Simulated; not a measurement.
# Ir3Rh: one candidate of a structure search

Where does this trial cell of Ir3Rh go when cell and atoms are let free?

Program: an electronic-structure code. Level of theory: DFT PBE, scalar-relativistic, plane waves, PAW. These are calculated values, not measurements.

## 1. Starting point

It takes space group P4/mmm (No. 123, tetragonal). The conventional cell has a = 2.709 Å, b = 2.709 Å, c = 7.661 Å, α = 90.00°, β = 90.00°, γ = 90.00°. Ir (site symmetry 4mm) has 8 Ir at 2.71 Å and 4 Rh at 2.71 Å as nearest neighbours. Ir (site symmetry 4/mmm) is surrounded by 12 Ir at 2.71 Å. Rh (site symmetry 4/mmm) is surrounded by 8 Ir at 2.71 Å and 4 Rh at 2.71 Å.

As a file:

```xyz
4
Lattice="2.7087 0.0000 0.0000 0.0000 2.7087 0.0000 0.0000 0.0000 7.6614" Properties=species:S:1:pos:R:3 pbc="T T T"
Ir    1.3544    1.3544    1.9153
Ir    0.0000    0.0000    3.8307
Ir    1.3544    1.3544    5.7460
Rh    0.0000    0.0000    0.0000
```

The start is an ordering of an alloy on its end members' structure types: elements ordered on the sites of the Tl type, Rh/Ir on Tl (P4/mmm, No. 123).

## 2. Probe: one point on a coarse mesh

File input.yaml:

```yaml
crystal:
  lattice:
    - [2.70870106, 0.0, 0.0]
    - [0.0, 2.70870106, 0.0]
    - [0.0, 0.0, 7.66136354]
  atoms:
    - { symbol: Ir, position: [0.5, 0.5, 0.25] }
    - { symbol: Ir, position: [0.0, 0.0, 0.5] }
    - { symbol: Ir, position: [0.5, 0.5, 0.75] }
    - { symbol: Rh, position: [0.0, 0.0, 0.0] }
basis:
  ecutwfc: 420
kpoints:
  mp_grid: { grid: [6, 6, 2] }
hamiltonian:
  xc: pbe
scf:
  occupations: { method: gaussian, width: 0.1 }
  lower_state_search: "off"
output:
  forces: true
  stress: true
  eigenvalues: true
```

Run with:

```bash
$ dft run input.yaml --threads 1 --pin off --max-ram 2560MiB --backend cpu --events-out ev --progress --plain --runs-dir out
```

Standard output, cut to the lines that bear on the results:

```text
Warning: RAYON_NUM_THREADS=1 ignored (pool sized by the plan → 1); use --threads N
[...]
Pseudopotentials: kind: paw
Pseudopotential: Ir, paw, valence charge 17, recommended cutoff 420 eV (normal), Ir.paw
Pseudopotential: Rh, paw, valence charge 17, recommended cutoff 420 eV (normal), Rh.paw
Functional definition: PBE
[...]
Crystal: 4 atoms, lattice volume = 56.212 Å³
Basis set: ecut = 420 eV, 1117 PW (Γ), exchange–correlation on 40×40×108 points (8 copies of the dense FFT grid, shifted against one another)
Bands: 41, of which v1, the nominal top of the filled ones, is band 34 counted from 1 (33 counted from 0)
Symmetry: 16 space group operations
Space group: P4/mmm (ITA 123), of the structure as read, at distance tolerance 3.8e-5 Å
k-points: 20 of 72
[...]
SCF iter   1: F=—  HF=-42208.789891 eV  |F-HF|=—  |Δ(HF+E_count)|=         —  Δρ=1.06e-2  dr2=3.21e-2  ethr=1.77e-3  ⟨swp⟩=6.0  Hψ=2762  notcnv=0  defer=1
[...]
SCF iter   7: F=-42208.789125 eV  HF=-42208.789125 eV  |F-HF|=4.26e-9  |Δ(HF+E_count)|=   1.48e-8  Δρ=3.58e-6  dr2=8.00e-9  ethr=1.47e-10  ⟨swp⟩=7.3  Hψ=2906  notcnv=0
[...]
SCF converged after 7 iterations
Free energy (F): -42208.789125 eV
[...]
E sigma→0 (E₀):  -42208.782898 eV
Entropy (-TS):   -0.012453 eV (-3.113 meV/atom)
Fermi energy:    24.797875 eV
[...]
--- Forces (eV/Å), atoms counted from 1 ---
  atom   1  Ir     0.00000000     0.00000000     0.15967086
  atom   2  Ir    -0.00000000     0.00000000     0.00000000
  atom   3  Ir     0.00000000     0.00000000    -0.15967086
  atom   4  Rh     0.00000000     0.00000000     0.00000000
[...]
--- Stress (GPa, compression-positive) ---
        8.573919       0.000000       0.000000
        0.000000       8.573919       0.000000
        0.000000       0.000000       5.940734
  P = ⅓ Tr σ = 7.6962 GPa (76.962 kbar)
--- Band table (eV; the first three rows and the last of 20) ---
[...]
```

It took 2.1 s on 1 thread of Arm Neoverse V2, shared host; peak memory 0.33 GiB.

From the probe: pressure 7.7 GPa, largest force 0.16 eV/Å, gap on this mesh none (metal). A guess like this is first relaxed loosely on the coarse mesh.

## 3. Rough relaxation on the coarse mesh

Changes to input.yaml since step 2:

```diff
@@ -23 +23,6 @@
   eigenvalues: true
+relax:
+  adjacent_minimum: "off"
+  f_tol: 0.04
+  max_steps: 70
+  cell: { stress_tol: 0.4 }
```

Run with:

```bash
$ dft run input.yaml --threads 1 --pin off --max-ram 2560MiB --backend cpu --events-out ev --progress --plain --runs-dir out
```

Standard output:

```text
Warning: RAYON_NUM_THREADS=1 ignored (pool sized by the plan → 1); use --threads N
Engine: dft, aarch64-unknown-linux-gnu
[... 4 set-up lines as earlier in the session ...]
  parameter kappa = 0.804
  parameter beta = 0.06672455060314922
  exchange = pbe_x(kappa = kappa, mu = beta*pi^2/3)
  correlation = pbe_c(beta = beta)
Crystal: 4 atoms, lattice volume = 56.212 Å³
Basis set: ecut = 420 eV, 1117 PW (Γ), exchange–correlation on 40×40×108 points (8 copies of the dense FFT grid, shifted against one another)
Bands: 41, of which v1, the nominal top of the filled ones, is band 34 counted from 1 (33 counted from 0)
[... 2 set-up lines as earlier in the session ...]
k-points: 20 of 72
Non-local potential: Ir, projectors of the file, l = 0: 3, l = 1: 2, l = 2: 2, l = 3: 1
Non-local potential: Rh, projectors of the file, l = 0: 3, l = 1: 2, l = 2: 2, l = 3: 1
PAW form: soft (Blöchl's): semilocal exchange-correlation on the pseudo side does not see the compensation charge
PAW one-centre angular grid: Ir, 590 points (default); XC on 64 Gauss nodes
PAW one-centre angular grid: Rh, 590 points (default); XC on 64 Gauss nodes
Initial density: superposition of atomic densities (neutral atoms: chi_scale 0, normalization atom), corrected by the library's trained network
Initial wavefunctions: pseudopotential atomic-orbital guess
Functional: x = pbe(κ = 0.804, μ = 0.2195149727645171), c = pbe(β = 0.06672455060314922)
SCF iter   1: F=—  HF=-42208.789891 eV  |F-HF|=—  |Δ(HF+E_count)|=         —  Δρ=1.06e-2  dr2=3.21e-2  ethr=1.77e-3  ⟨swp⟩=6.0  Hψ=2762  notcnv=0  defer=1
preconditioner: auto → Kerker (q_TF=auto, 2.816 Å⁻¹)  [metal: Δε(μ)=0.063 eV  Ē_g=7.076 eV  σ=0.100 eV  W_gap=0.32  n_scr=18 (ndim 8)  ℏωp=29.7 eV  f_vac=0.000  D(μ)=2.41/eV (n_scr^D=18)]
SCF iter   2: F=—  HF=-42208.789934 eV  |F-HF|=—  |Δ(HF+E_count)|=   4.37e-5  Δρ=5.76e-3  dr2=1.06e-2  ethr=4.72e-5  ⟨swp⟩=1.4  Hψ=1048  notcnv=0  defer=1
SCF iter   3: F=—  HF=-42208.789132 eV  |F-HF|=—  |Δ(HF+E_count)|=   8.02e-4  Δρ=6.01e-4  dr2=4.19e-4  ethr=1.56e-5  ⟨swp⟩=2.2  Hψ=1113  notcnv=0  defer=1
SCF iter   4: F=—  HF=-42208.789113 eV  |F-HF|=—  |Δ(HF+E_count)|=   1.89e-5  Δρ=1.30e-4  dr2=3.02e-5  ethr=6.16e-7  ⟨swp⟩=1.1  Hψ=791  notcnv=0  defer=1
SCF iter   5: F=—  HF=-42208.789125 eV  |F-HF|=—  |Δ(HF+E_count)|=   1.21e-5  Δρ=4.79e-5  dr2=7.75e-6  ethr=4.44e-8  ⟨swp⟩=2.0  Hψ=976  notcnv=0  defer=1
SCF iter   6: F=—  HF=-42208.789125 eV  |F-HF|=—  |Δ(HF+E_count)|=   5.34e-7  Δρ=1.73e-5  dr2=2.43e-7  ethr=1.14e-8  ⟨swp⟩=1.1  Hψ=797  notcnv=0  defer=1
SCF iter   7: F=-42208.789125 eV  HF=-42208.789125 eV  |F-HF|=4.19e-9  |Δ(HF+E_count)|=   1.48e-8  Δρ=3.58e-6  dr2=7.92e-9  ethr=1.47e-10  ⟨swp⟩=7.2  Hψ=2889  notcnv=0
SCF 1 converged in 7 iterations: F = -42208.789125 eV  dr2 = 7.92e-9
relax step   1: F+E_penalty+E_count = -42208.78912466 eV  Δ(F+E_penalty+E_count) = +0.000e0 eV  max|allowed force component| = 1.597e-1 eV/Å  Δτ_max = 0.0000 Å  P = +7.696 GPa  Ω = 56.212 Å³  (7 SCF iters, dr2 threshold 1.00e-7 eV, accepted)
Crystal: 4 atoms, lattice volume = 59.587 Å³
Basis set: ecut = 420 eV, 1189 PW (Γ), exchange–correlation on 40×40×108 points (8 copies of the dense FFT grid, shifted against one another)
Initial density: handed on by an earlier stage of this run
Initial wavefunctions: those handed on with the density
iter 1 solved again at ethr=2.87e-4 eV; its pass at ethr=3.10e-3 eV (dr2=1.95e-1 eV) is discarded
SCF iter   1: F=—  HF=-42208.754993 eV  |F-HF|=—  |Δ(HF+E_count)|=         —  Δρ=1.11e-2  dr2=1.96e-1  ethr=2.87e-4  ⟨swp⟩=1.1  Hψ=3455  notcnv=0
preconditioner: auto → Kerker (q_TF=auto, 2.789 Å⁻¹)  [metal: Δε(μ)=0.024 eV  Ē_g=6.556 eV  σ=0.100 eV  W_gap=0.13  n_scr=26 (ndim 8)  ℏωp=28.9 eV  f_vac=0.000  D(μ)=3.53/eV (n_scr^D=32)]
SCF iter   2: F=—  HF=-42208.746597 eV  |F-HF|=—  |Δ(HF+E_count)|=   8.40e-3  Δρ=5.03e-3  dr2=4.84e-2  ethr=2.87e-4  ⟨swp⟩=1.0  Hψ=820  notcnv=0
SCF iter   3: F=—  HF=-42208.744292 eV  |F-HF|=—  |Δ(HF+E_count)|=   2.31e-3  Δρ=8.13e-4  dr2=1.32e-3  ethr=7.12e-5  ⟨swp⟩=1.0  Hψ=820  notcnv=0
SCF iter   4: F=—  HF=-42208.744197 eV  |F-HF|=—  |Δ(HF+E_count)|=   9.47e-5  Δρ=1.65e-4  dr2=1.20e-4  ethr=1.95e-6  ⟨swp⟩=1.2  Hψ=825  notcnv=0
SCF iter   5: F=—  HF=-42208.744199 eV  |F-HF|=—  |Δ(HF+E_count)|=   1.80e-6  Δρ=5.08e-5  dr2=5.30e-6  ethr=1.76e-7  ⟨swp⟩=1.2  Hψ=825  notcnv=0
SCF iter   6: F=-42208.744199 eV  HF=-42208.744199 eV  |F-HF|=1.24e-7  |Δ(HF+E_count)|=   1.74e-7  Δρ=1.69e-5  dr2=1.99e-7  ethr=5.88e-10  ⟨swp⟩=5.5  Hψ=3011  notcnv=0
SCF 2 converged in 6 iterations: F = -42208.744199 eV  dr2 = 1.99e-7
relax step   2: F+E_penalty+E_count = -42208.74419851 eV  Δ(F+E_penalty+E_count) = +4.493e-2 eV  max|allowed force component| = 6.735e-2 eV/Å  Δτ_max = 0.0172 Å  P = -10.404 GPa  Ω = 59.587 Å³  energy of the carried Pulay correction = -1.972e-3 eV  (6 SCF iters, dr2 threshold 4.00e-7 eV, rejected (line search))
Crystal: 4 atoms, lattice volume = 57.613 Å³
Basis set: ecut = 420 eV, 1149 PW (Γ), exchange–correlation on 40×40×108 points (8 copies of the dense FFT grid, shifted against one another)
iter 1 solved again at ethr=8.45e-5 eV; its pass at ethr=3.10e-3 eV (dr2=5.74e-2 eV) is discarded
SCF iter   1: F=—  HF=-42208.824631 eV  |F-HF|=—  |Δ(HF+E_count)|=         —  Δρ=5.99e-3  dr2=5.54e-2  ethr=8.45e-5  ⟨swp⟩=1.1  Hψ=3449  notcnv=0
preconditioner: auto → Kerker (q_TF=auto, 2.805 Å⁻¹)  [metal: Δε(μ)=0.068 eV  Ē_g=6.841 eV  σ=0.100 eV  W_gap=0.36  n_scr=18 (ndim 8)  ℏωp=29.4 eV  f_vac=0.000  D(μ)=2.91/eV (n_scr^D=26)]
SCF iter   2: F=—  HF=-42208.822205 eV  |F-HF|=—  |Δ(HF+E_count)|=   2.43e-3  Δρ=2.80e-3  dr2=1.43e-2  ethr=8.14e-5  ⟨swp⟩=1.0  Hψ=820  notcnv=0
SCF iter   3: F=—  HF=-42208.821480 eV  |F-HF|=—  |Δ(HF+E_count)|=   7.25e-4  Δρ=4.43e-4  dr2=4.72e-4  ethr=2.10e-5  ⟨swp⟩=1.0  Hψ=820  notcnv=0
SCF iter   4: F=—  HF=-42208.821453 eV  |F-HF|=—  |Δ(HF+E_count)|=   2.70e-5  Δρ=8.64e-5  dr2=3.11e-5  ethr=6.94e-7  ⟨swp⟩=1.2  Hψ=825  notcnv=0
SCF iter   5: F=—  HF=-42208.821478 eV  |F-HF|=—  |Δ(HF+E_count)|=   2.46e-5  Δρ=3.08e-5  dr2=2.72e-6  ethr=4.57e-8  ⟨swp⟩=1.4  Hψ=829  notcnv=0
SCF iter   6: F=—  HF=-42208.821474 eV  |F-HF|=—  |Δ(HF+E_count)|=   4.30e-6  Δρ=9.25e-6  dr2=5.25e-8  ethr=4.00e-9  ⟨swp⟩=1.6  Hψ=848  notcnv=0
SCF iter   7: F=-42208.821474 eV  HF=-42208.821474 eV  |F-HF|=8.80e-10  |Δ(HF+E_count)|=   2.90e-9  Δρ=2.16e-6  dr2=2.47e-9  ethr=3.76e-12  ⟨swp⟩=3.3  Hψ=3274  notcnv=0
SCF 3 converged in 7 iterations: F = -42208.821474 eV  dr2 = 2.47e-9
relax step   3: F+E_penalty+E_count = -42208.82147366 eV  Δ(F+E_penalty+E_count) = -3.235e-2 eV  max|allowed force component| = 1.119e-2 eV/Å  Δτ_max = 0.0100 Å  P = -0.619 GPa  Ω = 57.613 Å³  energy of the carried Pulay correction = -8.330e-4 eV  (7 SCF iters, accepted)
Crystal: 4 atoms, lattice volume = 57.507 Å³
iter 1 solved again at ethr=2.68e-7 eV; its pass at ethr=3.10e-3 eV (dr2=1.82e-4 eV) is discarded
SCF iter   1: F=—  HF=-42208.821780 eV  |F-HF|=—  |Δ(HF+E_count)|=         —  Δρ=3.45e-4  dr2=1.81e-4  ethr=2.68e-7  ⟨swp⟩=2.2  Hψ=3232  notcnv=0
preconditioner: auto → Kerker (q_TF=auto, 2.806 Å⁻¹)  [metal: Δε(μ)=0.073 eV  Ē_g=6.855 eV  σ=0.100 eV  W_gap=0.36  n_scr=18 (ndim 8)  ℏωp=29.4 eV  f_vac=0.000  D(μ)=2.82/eV (n_scr^D=26)]
SCF iter   2: F=—  HF=-42208.821788 eV  |F-HF|=—  |Δ(HF+E_count)|=   7.54e-6  Δρ=1.56e-4  dr2=4.49e-5  ethr=2.66e-7  ⟨swp⟩=1.0  Hψ=820  notcnv=0
SCF iter   3: F=—  HF=-42208.821785 eV  |F-HF|=—  |Δ(HF+E_count)|=   2.29e-6  Δρ=2.68e-5  dr2=1.82e-6  ethr=6.61e-8  ⟨swp⟩=1.0  Hψ=820  notcnv=0
iter 4 did not close the SCF: its close was put off for the readings that it lacked (scf_convergence_deferred on its scf_iter line)
SCF iter   4: F=-42208.821785 eV  HF=-42208.821785 eV  |F-HF|=4.96e-8  |Δ(HF+E_count)|=   1.17e-7  Δρ=5.37e-6  dr2=5.80e-8  ethr=2.68e-9  ⟨swp⟩=1.0  Hψ=820  notcnv=0
iter 5 did not close the SCF: its close was put off for the readings that it lacked (scf_convergence_deferred on its scf_iter line)
SCF iter   5: F=-42208.821785 eV  HF=-42208.821785 eV  |F-HF|=1.34e-8  |Δ(HF+E_count)|=   8.28e-9  Δρ=2.22e-6  dr2=1.43e-8  ethr=8.54e-11  ⟨swp⟩=2.0  Hψ=1354  notcnv=0
SCF iter   6: F=-42208.821785 eV  HF=-42208.821785 eV  |F-HF|=1.24e-10  |Δ(HF+E_count)|=  8.66e-10  Δρ=5.76e-7  dr2=2.15e-10  ethr=2.10e-11  ⟨swp⟩=1.7  Hψ=1791  notcnv=0
SCF 4 converged in 6 iterations: F = -42208.821785 eV  dr2 = 2.15e-10
relax step   4: F+E_penalty+E_count = -42208.82178531 eV  Δ(F+E_penalty+E_count) = -3.117e-4 eV  max|allowed force component| = 1.005e-3 eV/Å  Δτ_max = 0.0007 Å  P = -0.036 GPa  Ω = 57.507 Å³  energy of the carried Pulay correction = -7.708e-4 eV  (6 SCF iters, dr2 threshold 4.00e-7 eV, accepted)
Initial wavefunctions: pseudopotential atomic-orbital guess (no wavefunctions were taken with the density)
iter 1 solved again at ethr=3.93e-8 eV; its pass at ethr=3.10e-3 eV (dr2=2.67e-5 eV) is discarded
SCF iter   1: F=—  HF=-42208.822321 eV  |F-HF|=—  |Δ(HF+E_count)|=         —  Δρ=4.09e-4  dr2=2.48e-6  ethr=3.93e-8  ⟨swp⟩=3.3  Hψ=4748  notcnv=0
preconditioner: auto → Kerker (q_TF=auto, 2.806 Å⁻¹)  [metal: Δε(μ)=0.073 eV  Ē_g=6.855 eV  σ=0.100 eV  W_gap=0.36  n_scr=18 (ndim 8)  ℏωp=29.4 eV  f_vac=0.000  D(μ)=2.81/eV (n_scr^D=26)]
SCF iter   2: F=—  HF=-42208.822477 eV  |F-HF|=—  |Δ(HF+E_count)|=   1.55e-4  Δρ=2.08e-4  dr2=6.42e-7  ethr=3.65e-9  ⟨swp⟩=1.0  Hψ=820  notcnv=0
iter 3 did not close the SCF: its close was put off for the readings that it lacked (scf_convergence_deferred on its scf_iter line)
SCF iter   3: F=-42208.822524 eV  HF=-42208.822524 eV  |F-HF|=9.82e-10  |Δ(HF+E_count)|=   4.70e-5  Δρ=2.00e-6  dr2=5.87e-10  ethr=9.44e-10  ⟨swp⟩=1.1  Hψ=854  notcnv=0
iter 4 did not close the SCF: its close was put off for the readings that it lacked (scf_convergence_deferred on its scf_iter line)
SCF iter   4: F=-42208.822524 eV  HF=-42208.822524 eV  |F-HF|=7.28e-12  |Δ(HF+E_count)|=  9.75e-10  Δρ=3.39e-7  dr2=4.05e-11  ethr=1.00e-12  ⟨swp⟩=2.0  Hψ=1476  notcnv=0
iter 5 did not close the SCF: its close was put off for the readings that it lacked (scf_convergence_deferred on its scf_iter line)
SCF iter   5: F=-42208.822524 eV  HF=-42208.822524 eV  |F-HF|=0.00e0  |Δ(HF+E_count)|=  7.28e-12  Δρ=8.47e-8  dr2=1.01e-11  ethr=1.00e-12  ⟨swp⟩=1.0  Hψ=820  notcnv=0
iter 6 did not close the SCF: its close was put off for the readings that it lacked (scf_convergence_deferred on its scf_iter line)
SCF iter   6: F=-42208.822524 eV  HF=-42208.822524 eV  |F-HF|=7.28e-12  |Δ(HF+E_count)|=  2.91e-11  Δρ=2.11e-8  dr2=7.30e-13  ethr=1.00e-12  ⟨swp⟩=1.0  Hψ=820  notcnv=0
SCF iter   7: F=-42208.822524 eV  HF=-42208.822524 eV  |F-HF|=7.28e-12  |Δ(HF+E_count)|=  1.46e-11  Δρ=9.18e-9  dr2=1.60e-13  ethr=1.00e-12  ⟨swp⟩=1.1  Hψ=1754  notcnv=0
SCF 5 converged in 7 iterations: F = -42208.822524 eV  dr2 = 1.60e-13
relax step   5: F+E_penalty+E_count = -42208.82252361 eV  Δ(F+E_penalty+E_count) = -7.383e-4 eV  max|allowed force component| = 1.041e-3 eV/Å  Δτ_max = 0.0000 Å  P = -0.057 GPa  Ω = 57.507 Å³  stress off target by 5.87e-2 GPa  SCF on the basis re-selected at this cell (its energy is not comparable with the rows above)  (7 SCF iters)
basis re-selected at this cell: Δ(F+E_penalty+E_count) = -7.383e-4 eV, ΔP = -0.021 GPa vs the last step (what re-selecting the basis moved, of the pressure what is left beyond the Pulay correction that the steps carried, after the strain that the cell walked since its last selection, with what the two solves' SCF thresholds leave and, on support functions, any second-order correction that the steps lacked; it is no measure of the basis error at this ecutwfc). This SCF's stress stands 5.87e-2 GPa from its target on what of the cell is left free (relax.cell.stress_tol is 4.00e-1 GPa) and its largest allowed force component is 1.04e-3 eV/Å (relax.f_tol is 4.00e-2 eV/Å): within both
SCF converged after 7 iterations
Free energy (F): -42208.822524 eV
Harris-Foulkes:  -42208.822524 eV  (|F-HF|=7.28e-12)
Internal energy: -42208.808456 eV  (E = F + TS)
E sigma→0 (E₀):  -42208.815490 eV
Entropy (-TS):   -0.014067 eV (-3.517 meV/atom)
Fermi energy:    24.088623 eV
--- Per-component energies (eV) ---
  E_band       = -375.800849
  E_kinetic    = 2438.966016
  E_local      = -4860.867567  (includes V_loc(G=0)·N_el)
  E_nonlocal   = 571.557928
  E_hartree    = 1809.210403
  E_xc         = -1025.195231
  E_vxc        = -1178.065218  (∫ρ·V_xc dr)
  E_paw        = -31256.502936  (= ΣΔE_a)
  E_vpaw       = -965.813836  (= ΣTr[D̂ρ^β])
  E_aug_tail   = 0.001029  (compensation charges beyond the density's cutoff)
  E_ewald      = -9885.978100
  E_smearing   = -0.014067  (= −TS)
  E_closure    = 0.000000  (closes the sum)
  Σ components = -42208.822524   (vs F -42208.822524, Δ=0.00e0)
--- Forces (eV/Å), atoms counted from 1 ---
  atom   1  Ir     0.00000000     0.00000000    -0.00104072
  atom   2  Ir     0.00000000     0.00000000     0.00000000
  atom   3  Ir     0.00000000     0.00000000     0.00104072
  atom   4  Rh     0.00000000    -0.00000000     0.00000000
  max |Σ_I F_I| component: 1.94e-26 eV/Å
--- Stress (GPa, compression-positive) ---
       -0.058685       0.000000       0.000000
        0.000000      -0.058685       0.000000
        0.000000       0.000000      -0.052161
  P = ⅓ Tr σ = -0.0565 GPa (-0.565 kbar)
--- Band table (eV; the first three rows and the last of 20) ---
  k-point 0: bands = ["-68.6512", "-68.4202", "-68.4164", "-54.7005", "-25.7286", "-25.3476", "-25.3476", "-25.3346", "-25.1767", "-25.0819", "-25.0819", "-25.0436", "-25.0436", "-22.6204", "-22.3812", "-22.3812", "13.8755", "16.5388", "16.6395", "17.3686", "17.8682", "18.7597", "19.1240", "20.6259", "20.6259", "20.8211", "21.5377", "21.6298", "22.4178", "22.4178", "22.5848", "22.5848", "23.0780", "23.1531", "23.7858", "24.1551", "25.0337", "25.5299", "25.5299", "26.3933", "35.1113"]
  k-point 1: bands = ["-68.6512", "-68.4203", "-68.4163", "-54.7005", "-25.7255", "-25.3483", "-25.3473", "-25.3473", "-25.1657", "-25.0844", "-25.0844", "-25.0414", "-25.0414", "-22.6208", "-22.3812", "-22.3812", "14.2813", "15.4468", "16.9126", "17.5226", "17.8859", "18.1506", "19.9875", "20.3990", "20.9612", "20.9612", "21.2854", "21.2854", "22.4856", "22.4901", "23.3143", "23.3184", "23.7105", "23.7437", "24.2288", "24.2288", "24.5639", "24.5639", "24.5891", "24.8297", "37.6609"]
  k-point 2: bands = ["-68.6453", "-68.4153", "-68.4124", "-54.6930", "-25.7045", "-25.5009", "-25.3305", "-25.2732", "-25.2454", "-25.1403", "-25.1157", "-25.0737", "-25.0440", "-22.6130", "-22.4620", "-22.3749", "14.6303", "16.9443", "17.1186", "17.9497", "18.1429", "19.2147", "19.5716", "20.2382", "20.7974", "20.8089", "20.9054", "21.1594", "21.8455", "21.8561", "22.7152", "22.8566", "23.2263", "23.6422", "23.8109", "24.0927", "24.3897", "24.4117", "25.2006", "29.7622", "32.6447"]
  k-point 19: bands = ["-68.6078", "-68.3808", "-68.3808", "-54.6402", "-25.7331", "-25.7331", "-25.4883", "-25.4323", "-25.4323", "-25.3440", "-25.3440", "-25.2545", "-25.2536", "-22.6693", "-22.6693", "-22.5732", "17.1406", "17.3296", "17.6960", "17.7389", "17.7389", "18.2256", "18.3675", "18.3675", "22.3435", "22.3435", "22.5955", "22.5955", "23.7178", "23.9837", "23.9924", "24.1578", "24.9039", "25.6049", "25.8357", "25.8364", "29.3560", "29.3560", "30.1369", "30.1369", "32.8855"]
--- Relaxed structure (4 steps of the walk, 3 accepted, 1 SCFs on fresh bases) ---
  F+E_penalty+E_count = -42208.82252361 eV   max|allowed force component| = 1.041e-3 eV/Å   (the final SCF, on the basis selected at the relaxed cell)
  cell:  # Å, volume = 57.5072 Å³
    - [2.7347010234162363, 0.0, 0.0]
    - [-5.447352497656901e-34, 2.7347010234162363, 0.0]
    - [0.0, 0.0, 7.689581238575398]
  atoms:
    - { symbol: Ir, position: [0.5, 0.5, 0.251224025182041] }
    - { symbol: Ir, position: [-1.6612362439684342e-35, -1.7788420491187597e-35, 0.5] }
    - { symbol: Ir, position: [0.5, 0.5, 0.7487759748179589] }
    - { symbol: Rh, position: [5.435037283035703e-35, 1.777974109597355e-35, 0.0] }
```

It took 13 s on 1 thread of Arm Neoverse V2, shared host; peak memory 0.35 GiB.

Step by step:

| step | E - E(step 1) (eV/cell) | largest force component (eV/Å) | pressure (GPa) | volume (Å³) |
| --- | --- | --- | --- | --- |
| 1 | 0.0000 | 0.1597 | 7.70 | 56.21 |
| 2 | 0.0449 | 0.0674 | -10.40 | 59.59 |
| 3 | -0.0323 | 0.0112 | -0.62 | 57.61 |
| 4 | -0.0327 | 0.0010 | -0.04 | 57.51 |
| 5 | -0.0334 | 0.0010 | -0.06 | 57.51 |

Step 1 is the start. Step 5 repeats the geometry before it on a plane-wave basis chosen anew for that cell, so its energy need not be comparable with the rows above. Step 2 was tried and not accepted.

|  | before | after | change |
| --- | --- | --- | --- |
| a (Å) | 2.709 | 2.735 | +1.0 % |
| b (Å) | 2.709 | 2.735 | +1.0 % |
| c (Å) | 7.661 | 7.690 | +0.4 % |
| volume (Å³/atom) | 14.05 | 14.38 | +2.3 % |
| shortest distance (Å) | 2.709 | 2.720 | +0.4 % |
| space group (0.01 Å) | P4/mmm | P4/mmm | same |

The run keeps the 16 symmetry operations of the start, so it could not have lowered the symmetry.

(Continued in part 2 of 2.)
